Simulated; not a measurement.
**GaP: two normal modes frozen in**

How does the energy of GaP (P6_3mc, No. 186; 4 atoms in the cell) change over two coordinates at once? A grid of runs gives the map.

Program: an electronic-structure code. Level of theory: DFT PBE, scalar-relativistic, plane waves, PAW. These are calculated values, not measurements.

7 further runs of the same task are left out: 7 set aside as unsound or not needed.

### 1 The starting structure

It takes space group P6_3mc (No. 186, hexagonal). Conventional cell: a = 3.842 Å, b = 3.842 Å, c = 6.333 Å, α = 90.00°, β = 90.00°, γ = 120.00°. Ga (site symmetry 3m) has 4 P at 2.36 to 2.37 Å as nearest neighbours. Around P (site symmetry 3m) lie 4 Ga at 2.36 to 2.37 Å.

Coordinates:

```cif
data_structure
_symmetry_space_group_name_H-M 'P6_3mc'
_symmetry_Int_Tables_number 186
_cell_length_a 3.8417
_cell_length_b 3.8417
_cell_length_c 6.3329
_cell_angle_alpha 90.000
_cell_angle_beta 90.000
_cell_angle_gamma 120.000
_cell_volume 80.94
loop_
_atom_site_label
_atom_site_type_symbol
_atom_site_symmetry_multiplicity
_atom_site_Wyckoff_symbol
_atom_site_fract_x
_atom_site_fract_y
_atom_site_fract_z
_atom_site_occupancy
Ga1 Ga 2 b 0.66667 0.33333 0.50005 1
P1 P 2 b 0.66667 0.33333 0.87395 1
```

The structure comes from the Materials Project (structure only).

### 2 Probe: one point at the start

The input, input.yaml:

```yaml
crystal:
  lattice:
    - [3.8417188846, 0.0, 0.0]
    - [-1.9208594423, 3.3270261483, 0.0]
    - [0.0, 0.0, 6.33293273]
  atoms:
    - { symbol: Ga, position: [0.66666667, 0.33333333, 0.50005449] }
    - { symbol: Ga, position: [0.33333333, 0.66666667, 5.449e-05] }
    - { symbol: P, position: [0.66666667, 0.33333333, 0.87394551] }
    - { symbol: P, position: [0.33333333, 0.66666667, 0.37394551] }
basis:
  ecutwfc: 420
kpoints:
  mp_grid: { grid: [6, 6, 4] }
hamiltonian:
  xc: pbe
  pseudopotentials: { kind: paw, paw: { folder: soft_1 } }
scf:
  occupations: { method: gaussian, width: 0.1 }
output:
  forces: true
  stress: true
  eigenvalues: true
```

Run with:

```console
> dft run input.yaml --threads 1 --pin off --max-ram 2048MiB --backend cpu --events-out ev --progress --plain --runs-dir out
```

Log (excerpt; [...] marks lines left out):

```text
Warning: RAYON_NUM_THREADS=1 ignored (pool sized by the plan → 1); use --threads N
[...]
Pseudopotentials: kind: paw
Pseudopotential: Ga, paw, valence charge 13, recommended cutoff 420 eV (normal), <dir>
Pseudopotential: P, paw, valence charge 5, recommended cutoff 420 eV (normal), <dir>
Functional definition: PBE
[...]
Crystal: 4 atoms, lattice volume = 80.944 Å³
Basis set: ecut = 420 eV, 1581 PW (Γ), exchange–correlation on 54×54×90 points (8 copies of the dense FFT grid, shifted against one another)
Bands: 22, of which v1, the nominal top of the filled ones, is band 18 counted from 1 (17 counted from 0)
Symmetry: 12 space group operations
Space group: P63mc (ITA 186), of the structure as read, at distance tolerance 4.3e-5 Å
[...]
SCF converged after 8 iterations
Free energy (F): -9079.056724 eV
[...]
E sigma→0 (E₀):  -9079.056724 eV
Fermi energy:    7.863186 eV
[...]
--- Forces (eV/Å), atoms counted from 1 ---
  atom   1  Ga    -0.00000000    -0.00000000     0.00460539
  atom   2  Ga     0.00000000     0.00000000     0.00460539
  atom   3  P     -0.00000000     0.00000000    -0.00461528
  atom   4  P      0.00000000    -0.00000000    -0.00461528
[...]
--- Stress (GPa, compression-positive) ---
        2.598100       0.000000       0.000000
       -0.000000       2.598100       0.000000
        0.000000       0.000000       2.438548
  P = ⅓ Tr σ = 2.5449 GPa (25.449 kbar)
--- Band table (eV; the first three rows and the last of 21) ---
[... band rows left out ...]
[...]
```

It took 9.2 s on 1 thread of Intel Xeon Platinum 8259CL at 2.50GHz (Skylake/Cascade Lake), shared host; peak memory 0.36 GiB.

Read-out: pressure 2.5 GPa, largest force 0.00 eV/Å, gap on this mesh 1.37 eV. By this gap the next run takes a mesh of 9×9×4 and a smearing of 0.02 eV.

### 3 Full relaxation

input.yaml, as its differences from that of step 2:

```diff
@@ -13,3 +13,3 @@
 kpoints:
-  mp_grid: { grid: [6, 6, 4] }
+  mp_grid: { grid: [9, 9, 4] }
 hamiltonian:
@@ -18,3 +18,3 @@
 scf:
-  occupations: { method: gaussian, width: 0.1 }
+  occupations: { method: gaussian, width: 0.02 }
 output:
@@ -23 +23,10 @@
   eigenvalues: true
+  write_density: true
+  write_potential: true
+  elf: true
+  volumetric_format: npy
+relax:
+  adjacent_minimum: "off"
+  f_tol: 0.005
+  max_steps: 80
+  cell: { stress_tol: 0.05 }
```

Run with:

```console
> dft run input.yaml --threads 1 --pin off --max-ram 2048MiB --backend cpu --events-out ev --progress --plain --runs-dir out
```

Log:

```text
Warning: RAYON_NUM_THREADS=1 ignored (pool sized by the plan → 1); use --threads N
Engine: dft, x86_64-unknown-linux-gnu
[... 4 set-up lines as earlier in the session ...]
  parameter kappa = 0.804
  parameter beta = 0.06672455060314922
  exchange = pbe_x(kappa = kappa, mu = beta*pi^2/3)
  correlation = pbe_c(beta = beta)
Crystal: 4 atoms, lattice volume = 80.944 Å³
Basis set: ecut = 420 eV, 1581 PW (Γ), exchange–correlation on 54×54×90 points (8 copies of the dense FFT grid, shifted against one another)
Bands: 22, of which v1, the nominal top of the filled ones, is band 18 counted from 1 (17 counted from 0)
[... 2 set-up lines as earlier in the session ...]
k-points: 36 of 324 (time reversal used)
Non-local potential: Ga, projectors of the file, l = 0: 2, l = 1: 2, l = 2: 3, l = 3: 1
Non-local potential: P, projectors of the file, l = 0: 2, l = 1: 2, l = 2: 1
PAW form: soft (Blöchl's): semilocal exchange-correlation on the pseudo side does not see the compensation charge
PAW one-centre angular grid: Ga, 590 points (default); XC on 64 Gauss nodes
PAW one-centre angular grid: P, 110 points (default); XC on 64 Gauss nodes
Initial density: superposition of atomic densities (chi_scale 0.1, normalization cell, long waves kept (reshape's long-wave potential 0.00 eV rms))
Initial wavefunctions: pseudopotential atomic-orbital guess
Functional: x = pbe(κ = 0.804, μ = 0.2195149727645171), c = pbe(β = 0.06672455060314922)
SCF iter   1: F=—  HF=-9079.378736 eV  |F-HF|=—  |Δ(HF+E_count)|=         —  Δρ=4.66e-2  dr2=1.42e0  ethr=3.10e-3  ⟨swp⟩=7.1  Hψ=4227  notcnv=0
preconditioner: auto → Resta (q_TF=auto, 2.384 Å⁻¹)  ε∞=4.2  [insulator: Δε(μ)=1.628 eV  Ē_g=13.753 eV  σ=0.020 eV  W_gap=1.00  n_scr=22 (ndim 8)  ℏωp=24.8 eV  f_vac=0.000  D(μ)=0.00/eV (n_scr^D=0)  ε∞_Penn≈4.2]
SCF iter   2: F=—  HF=-9079.128807 eV  |F-HF|=—  |Δ(HF+E_count)|=   2.50e-1  Δρ=2.66e-2  dr2=4.15e-1  ethr=3.10e-3  ⟨swp⟩=2.0  Hψ=1224  notcnv=0
SCF iter   3: F=—  HF=-9079.081930 eV  |F-HF|=—  |Δ(HF+E_count)|=   4.69e-2  Δρ=5.05e-3  dr2=2.29e-2  ethr=1.15e-3  ⟨swp⟩=3.0  Hψ=1588  notcnv=0
SCF iter   4: F=—  HF=-9079.070771 eV  |F-HF|=—  |Δ(HF+E_count)|=   1.12e-2  Δρ=2.23e-3  dr2=6.05e-3  ethr=6.35e-5  ⟨swp⟩=3.0  Hψ=1675  notcnv=0
SCF iter   5: F=—  HF=-9079.071215 eV  |F-HF|=—  |Δ(HF+E_count)|=   4.45e-4  Δρ=9.63e-4  dr2=9.33e-4  ethr=1.68e-5  ⟨swp⟩=2.0  Hψ=1584  notcnv=0
SCF iter   6: F=—  HF=-9079.072518 eV  |F-HF|=—  |Δ(HF+E_count)|=   1.30e-3  Δρ=1.24e-4  dr2=1.75e-5  ethr=2.59e-6  ⟨swp⟩=2.9  Hψ=1545  notcnv=0
SCF iter   7: F=—  HF=-9079.072576 eV  |F-HF|=—  |Δ(HF+E_count)|=   5.85e-5  Δρ=4.01e-5  dr2=1.25e-6  ethr=4.85e-8  ⟨swp⟩=2.6  Hψ=1417  notcnv=0
SCF iter   8: F=-9079.072581 eV  HF=-9079.072581 eV  |F-HF|=7.71e-8  |Δ(HF+E_count)|=   4.65e-6  Δρ=6.64e-6  dr2=3.29e-8  ethr=2.78e-10  ⟨swp⟩=10.7  Hψ=6672  notcnv=0
SCF 1 converged in 8 iterations: F = -9079.072581 eV  dr2 = 3.29e-8
relax step   1: F+E_penalty+E_count = -9079.07258110 eV  Δ(F+E_penalty+E_count) = +0.000e0 eV  max|allowed force component| = 3.078e-3 eV/Å  Δτ_max = 0.0000 Å  P = +2.519 GPa  Ω = 80.944 Å³  (8 SCF iters, dr2 threshold 1.00e-7 eV, accepted)
Crystal: 4 atoms, lattice volume = 82.704 Å³
Basis set: ecut = 420 eV, 1641 PW (Γ), exchange–correlation on 54×54×90 points (8 copies of the dense FFT grid, shifted against one another)
Initial density: handed on by an earlier stage of this run
Initial wavefunctions: those handed on with the density
iter 1 solved again at ethr=3.31e-6 eV; its pass at ethr=3.10e-3 eV (dr2=1.19e-3 eV) is discarded
SCF iter   1: F=—  HF=-9079.090050 eV  |F-HF|=—  |Δ(HF+E_count)|=         —  Δρ=1.06e-3  dr2=1.28e-3  ethr=3.31e-6  ⟨swp⟩=2.5  Hψ=4817  notcnv=0
preconditioner: auto → Resta (q_TF=auto, 2.375 Å⁻¹)  ε∞=4.1  [insulator: Δε(μ)=1.304 eV  Ē_g=13.829 eV  σ=0.020 eV  W_gap=1.00  n_scr=22 (ndim 8)  ℏωp=24.5 eV  f_vac=0.026  D(μ)=0.00/eV (n_scr^D=0)  ε∞_Penn≈4.1]
SCF iter   2: F=—  HF=-9079.089859 eV  |F-HF|=—  |Δ(HF+E_count)|=   1.91e-4  Δρ=5.88e-4  dr2=4.10e-4  ethr=3.31e-6  ⟨swp⟩=1.6  Hψ=883  notcnv=0
SCF iter   3: F=—  HF=-9079.089853 eV  |F-HF|=—  |Δ(HF+E_count)|=   6.05e-6  Δρ=1.25e-4  dr2=2.03e-5  ethr=1.14e-6  ⟨swp⟩=2.0  Hψ=1020  notcnv=0
SCF iter   4: F=—  HF=-9079.089877 eV  |F-HF|=—  |Δ(HF+E_count)|=   2.38e-5  Δρ=6.70e-5  dr2=3.13e-6  ethr=5.65e-8  ⟨swp⟩=2.0  Hψ=1438  notcnv=0
SCF iter   5: F=—  HF=-9079.089875 eV  |F-HF|=—  |Δ(HF+E_count)|=   1.60e-6  Δρ=3.21e-5  dr2=6.80e-7  ethr=8.70e-9  ⟨swp⟩=2.0  Hψ=1440  notcnv=0
SCF iter   6: F=-9079.089876 eV  HF=-9079.089876 eV  |F-HF|=4.84e-8  |Δ(HF+E_count)|=   1.38e-6  Δρ=4.11e-6  dr2=1.62e-8  ethr=1.11e-9  ⟨swp⟩=12.3  Hψ=6801  notcnv=0
SCF 2 converged in 6 iterations: F = -9079.089876 eV  dr2 = 1.62e-8
relax step   2: F+E_penalty+E_count = -9079.08987643 eV  Δ(F+E_penalty+E_count) = -1.730e-2 eV  max|allowed force component| = 7.891e-4 eV/Å  Δτ_max = 0.0004 Å  P = +0.719 GPa  Ω = 82.704 Å³  energy of the carried Pulay correction = -3.008e-4 eV  (6 SCF iters, dr2 threshold 4.00e-7 eV, accepted)
Crystal: 4 atoms, lattice volume = 83.429 Å³
Basis set: ecut = 420 eV, 1665 PW (Γ), exchange–correlation on 54×54×90 points (8 copies of the dense FFT grid, shifted against one another)
iter 1 solved again at ethr=5.08e-7 eV; its pass at ethr=3.10e-3 eV (dr2=1.83e-4 eV) is discarded
SCF iter   1: F=—  HF=-9079.091481 eV  |F-HF|=—  |Δ(HF+E_count)|=         —  Δρ=4.27e-4  dr2=2.07e-4  ethr=5.08e-7  ⟨swp⟩=3.0  Hψ=4735  notcnv=0
preconditioner: auto → Resta (q_TF=auto, 2.372 Å⁻¹)  ε∞=4.1  [insulator: Δε(μ)=1.284 eV  Ē_g=13.800 eV  σ=0.020 eV  W_gap=1.00  n_scr=22 (ndim 8)  ℏωp=24.4 eV  f_vac=0.025  D(μ)=0.00/eV (n_scr^D=0)  ε∞_Penn≈4.1]
SCF iter   2: F=—  HF=-9079.091451 eV  |F-HF|=—  |Δ(HF+E_count)|=   2.95e-5  Δρ=2.36e-4  dr2=6.69e-5  ethr=5.08e-7  ⟨swp⟩=1.7  Hψ=913  notcnv=0
SCF iter   3: F=—  HF=-9079.091451 eV  |F-HF|=—  |Δ(HF+E_count)|=   3.85e-7  Δρ=4.74e-5  dr2=3.23e-6  ethr=1.86e-7  ⟨swp⟩=2.0  Hψ=1040  notcnv=0
SCF iter   4: F=-9079.091455 eV  HF=-9079.091454 eV  |F-HF|=1.52e-7  |Δ(HF+E_count)|=   3.26e-6  Δρ=1.44e-5  dr2=1.91e-7  ethr=1.11e-9  ⟨swp⟩=9.4  Hψ=6524  notcnv=0
SCF 3 converged in 4 iterations: F = -9079.091455 eV  dr2 = 1.91e-7
relax step   3: F+E_penalty+E_count = -9079.09145450 eV  Δ(F+E_penalty+E_count) = -1.578e-3 eV  max|allowed force component| = 3.516e-4 eV/Å  Δτ_max = 0.0002 Å  P = +0.037 GPa  Ω = 83.429 Å³  energy of the carried Pulay correction = -4.228e-4 eV  (4 SCF iters, dr2 threshold 4.00e-7 eV, accepted)
Initial wavefunctions: pseudopotential atomic-orbital guess (no wavefunctions were taken with the density)
iter 1 solved again at ethr=9.86e-7 eV; its pass at ethr=3.10e-3 eV (dr2=3.55e-4 eV) is discarded
SCF iter   1: F=—  HF=-9079.089626 eV  |F-HF|=—  |Δ(HF+E_count)|=         —  Δρ=3.52e-4  dr2=2.48e-6  ethr=9.86e-7  ⟨swp⟩=3.2  Hψ=6468  notcnv=0
preconditioner: auto → Resta (q_TF=auto, 2.372 Å⁻¹)  ε∞=4.1  [insulator: Δε(μ)=1.287 eV  Ē_g=13.802 eV  σ=0.020 eV  W_gap=1.00  n_scr=22 (ndim 8)  ℏωp=24.4 eV  f_vac=0.023  D(μ)=0.00/eV (n_scr^D=0)  ε∞_Penn≈4.1]
SCF iter   2: F=—  HF=-9079.091308 eV  |F-HF|=—  |Δ(HF+E_count)|=   1.68e-3  Δρ=1.82e-4  dr2=1.34e-6  ethr=6.88e-9  ⟨swp⟩=2.0  Hψ=1437  notcnv=0
SCF iter   3: F=—  HF=-9079.091813 eV  |F-HF|=—  |Δ(HF+E_count)|=   5.05e-4  Δρ=6.16e-5  dr2=1.50e-7  ethr=3.73e-9  ⟨swp⟩=2.0  Hψ=1406  notcnv=0
SCF iter   4: F=—  HF=-9079.091880 eV  |F-HF|=—  |Δ(HF+E_count)|=   6.70e-5  Δρ=4.75e-6  dr2=1.71e-8  ethr=4.17e-10  ⟨swp⟩=2.0  Hψ=1429  notcnv=0
SCF iter   5: F=—  HF=-9079.091880 eV  |F-HF|=—  |Δ(HF+E_count)|=   1.85e-7  Δρ=1.80e-6  dr2=5.23e-9  ethr=4.74e-11  ⟨swp⟩=3.0  Hψ=1520  notcnv=0
SCF iter   6: F=—  HF=-9079.091880 eV  |F-HF|=—  |Δ(HF+E_count)|=   8.00e-9  Δρ=7.95e-7  dr2=8.38e-10  ethr=1.45e-11  ⟨swp⟩=2.0  Hψ=1065  notcnv=0
SCF iter   7: F=-9079.091880 eV  HF=-9079.091880 eV  |F-HF|=3.82e-11  |Δ(HF+E_count)|=   4.30e-9  Δρ=1.74e-7  dr2=2.64e-11  ethr=1.00e-12  ⟨swp⟩=6.3  Hψ=4537  notcnv=0
SCF 4 converged in 7 iterations: F = -9079.091880 eV  dr2 = 2.64e-11
relax step   4: F+E_penalty+E_count = -9079.09187988 eV  Δ(F+E_penalty+E_count) = -4.254e-4 eV  max|allowed force component| = 3.462e-4 eV/Å  Δτ_max = 0.0000 Å  P = +0.036 GPa  Ω = 83.429 Å³  stress off target by 3.87e-2 GPa  SCF on the basis re-selected at this cell (its energy is not comparable with the rows above)  (7 SCF iters)
basis re-selected at this cell: Δ(F+E_penalty+E_count) = -4.254e-4 eV, ΔP = -0.000 GPa vs the last step (what re-selecting the basis moved, of the pressure what is left beyond the Pulay correction that the steps carried, after the strain that the cell walked since its last selection, with what the two solves' SCF thresholds leave and, on support functions, any second-order correction that the steps lacked; it is no measure of the basis error at this ecutwfc). This SCF's stress stands 3.87e-2 GPa from its target on what of the cell is left free (relax.cell.stress_tol is 5.00e-2 GPa) and its largest allowed force component is 3.46e-4 eV/Å (relax.f_tol is 5.00e-3 eV/Å): within both
SCF converged after 7 iterations
Free energy (F): -9079.091880 eV
Harris-Foulkes:  -9079.091880 eV  (|F-HF|=3.82e-11)
Internal energy: -9079.091880 eV  (E = F + TS)
E sigma→0 (E₀):  -9079.091880 eV
Fermi energy:    7.434580 eV
--- Per-component energies (eV) ---
  E_band       = -127.917928
  E_kinetic    = 359.850661
  E_local      = -3396.513819  (includes V_loc(G=0)·N_el)
  E_nonlocal   = -120.394370
  E_hartree    = 2046.967344
  E_xc         = -271.821542
  E_vxc        = -233.188673  (∫ρ·V_xc dr)
  E_paw        = -5100.568797  (= ΣΔE_a)
  E_vpaw       = -831.605987  (= ΣTr[D̂ρ^β])
  E_aug_tail   = -0.000427  (compensation charges beyond the density's cutoff)
  E_ewald      = -2596.610930
  E_smearing   = -0.000000  (= −TS)
  E_closure    = -0.000000  (closes the sum)
  Σ components = -9079.091880   (vs F -9079.091880, Δ=0.00e0)
--- Forces (eV/Å), atoms counted from 1 ---
  atom   1  Ga    -0.00000000     0.00000000     0.00034632
  atom   2  Ga     0.00000000    -0.00000000     0.00034632
  atom   3  P      0.00000000    -0.00000000    -0.00034608
  atom   4  P      0.00000000     0.00000000    -0.00034608
  max |Σ_I F_I| component: 4.82e-7 eV/Å
--- Stress (GPa, compression-positive) ---
        0.035197      -0.000000       0.000000
        0.000000       0.035197       0.000000
        0.000000       0.000000       0.038690
  P = ⅓ Tr σ = 0.0364 GPa (0.364 kbar)
--- Band table (eV; the first three rows and the last of 36) ---
  k-point 0: bands = ["-7.8615", "-7.7880", "-7.7840", "-7.7840", "-7.7709", "-7.7709", "-7.7066", "-7.7066", "-7.6883", "-7.6883", "-5.5812", "-3.6222", "0.2241", "5.5976", "5.5976", "6.6253", "6.7912", "6.7912", "8.0777", "8.3920", "10.4575", "10.4575"]
  k-point 1: bands = ["-7.8512", "-7.7994", "-7.7825", "-7.7825", "-7.7732", "-7.7732", "-7.7035", "-7.7035", "-7.6905", "-7.6905", "-5.3884", "-4.0809", "1.0426", "5.0092", "5.7392", "5.7392", "6.5709", "6.5709", "8.2762", "9.3096", "10.6650", "10.6650"]
  k-point 2: bands = ["-7.8259", "-7.8259", "-7.7783", "-7.7783", "-7.7783", "-7.7783", "-7.6966", "-7.6966", "-7.6966", "-7.6966", "-4.8411", "-4.8411", "2.8502", "2.8502", "6.1180", "6.1180", "6.1180", "6.1180", "8.8335", "8.8335", "11.2074", "11.2074"]
  k-point 35: bands = ["-7.8728", "-7.8728", "-7.7524", "-7.7524", "-7.7489", "-7.7489", "-7.7009", "-7.7009", "-7.6991", "-7.6991", "-2.9218", "-2.9218", "0.2427", "0.2427", "2.9926", "2.9926", "5.1200", "5.1200", "9.2379", "9.2379", "11.6286", "11.6286"]
--- Relaxed structure (3 steps of the walk, 3 accepted, 1 SCFs on fresh bases) ---
  F+E_penalty+E_count = -9079.09187988 eV   max|allowed force component| = 3.462e-4 eV/Å   (the final SCF, on the basis selected at the relaxed cell)
  cell:  # Å, volume = 83.4293 Å³
    - [3.8814911290570544, 0.0, 5.701414153954391e-35]
    - [-1.9407455645285272, 3.3614699223273523, -2.8507070769771953e-35]
    - [9.398572198344581e-35, -4.6992860991722907e-35, 6.394265283099964]
  atoms:
    - { symbol: Ga, position: [0.6666666666666666, 0.3333333333333333, 0.4999502685550391] }
    - { symbol: Ga, position: [0.3333333333333333, 0.6666666666666666, -4.973144496097418e-5] }
    - { symbol: P, position: [0.6666666666666666, 0.3333333333333333, 0.8740497314449611] }
    - { symbol: P, position: [0.3333333333333333, 0.6666666666666666, 0.37404973144496095] }
```

Run time: 37 s. Hardware: 1 thread of Intel Xeon Platinum 8259CL at 2.50GHz (Skylake/Cascade Lake), shared host; peak memory 0.41 GiB.

The steps of the relaxation:

| step | energy from step 1 (eV/cell) | largest force component (eV/Å) | pressure (GPa) | volume (Å³) |
| --- | --- | --- | --- | --- |
| 1 | 0.0000 | 0.0031 | 2.52 | 80.94 |
| 2 | -0.0173 | 0.0008 | 0.72 | 82.70 |
| 3 | -0.0189 | 0.0004 | 0.04 | 83.43 |
| 4 | -0.0193 | 0.0003 | 0.04 | 83.43 |

Step 1 is the start. Step 4 repeats the geometry before it on a plane-wave basis chosen anew for that cell, so its energy need not be comparable with the rows above.

|  | before | after | change |
| --- | --- | --- | --- |
| a (Å) | 3.842 | 3.881 | +1.0 % |
| b (Å) | 3.842 | 3.881 | +1.0 % |
| c (Å) | 6.333 | 6.394 | +1.0 % |
| volume (Å³/atom) | 20.24 | 20.86 | +3.1 % |
| shortest distance (Å) | 2.357 | 2.381 | +1.0 % |
| space group (0.01 Å) | P6_3mc | P6_3mc | same |

Forces and stress were held to the start's 12 operations: a distortion of lower symmetry was not tested.

Density in a lattice plane of the grid's cell (edges 3.88 and 6.39 Å, at 0.333 of the third edge), which holds Ga and P.

Ten even steps from '0' (0.03 e/Å³) to '9' (41.41 e/Å³):
```
00000000000000
00000000000000
00000000000000
00000000000000
00000000000000
00000000000000
00000000000000
00000000000000
00000000133000
00000000397100
00000000133000
00000000000000
00000000000000
00000000000000
00000000000000
00000000000000
00000000000000
00000000000000
00000000000000
00000000000000
```
Columns run along the first of these edges and rows up along the second, over one cell in 14 and 20 even steps from the bottom left corner. Atoms in the plane (fractional): Ga at (0.67, 0.50), P at (0.67, 0.87).

ELF in the same plane.

Values, 12 rows by 8 columns:
```
0.68 0.29 0.36 0.78 0.80 0.10 0.24 0.85
0.60 0.21 0.29 0.70 0.69 0.11 0.19 0.76
0.34 0.06 0.10 0.49 0.80 0.90 0.88 0.72
0.15 0.03 0.05 0.25 0.51 0.55 0.54 0.45
0.25 0.18 0.19 0.25 0.25 0.13 0.16 0.24
0.48 0.55 0.55 0.38 0.16 0.06 0.01 0.24
0.68 0.69 0.70 0.56 0.26 0.12 0.16 0.31
0.60 0.62 0.62 0.55 0.31 0.23 0.23 0.38
0.34 0.48 0.45 0.27 0.11 0.07 0.08 0.15
0.15 0.27 0.24 0.12 0.05 0.04 0.04 0.06
0.25 0.22 0.22 0.27 0.37 0.42 0.41 0.34
0.48 0.24 0.28 0.61 0.80 0.71 0.75 0.77
```
Columns run along the first of these edges and rows up along the second, over one cell in 8 and 12 even steps from the bottom left corner. Atoms in the plane (fractional): Ga at (0.67, 0.50), P at (0.67, 0.87).

Both are smooth fields of the valence electrons: close to the nuclei they are not physical.

The highest ELF values outside the cores: 0.91 on the P–Ga line, 0.9 Å from P.

(Part 1 of 3 ends here.)
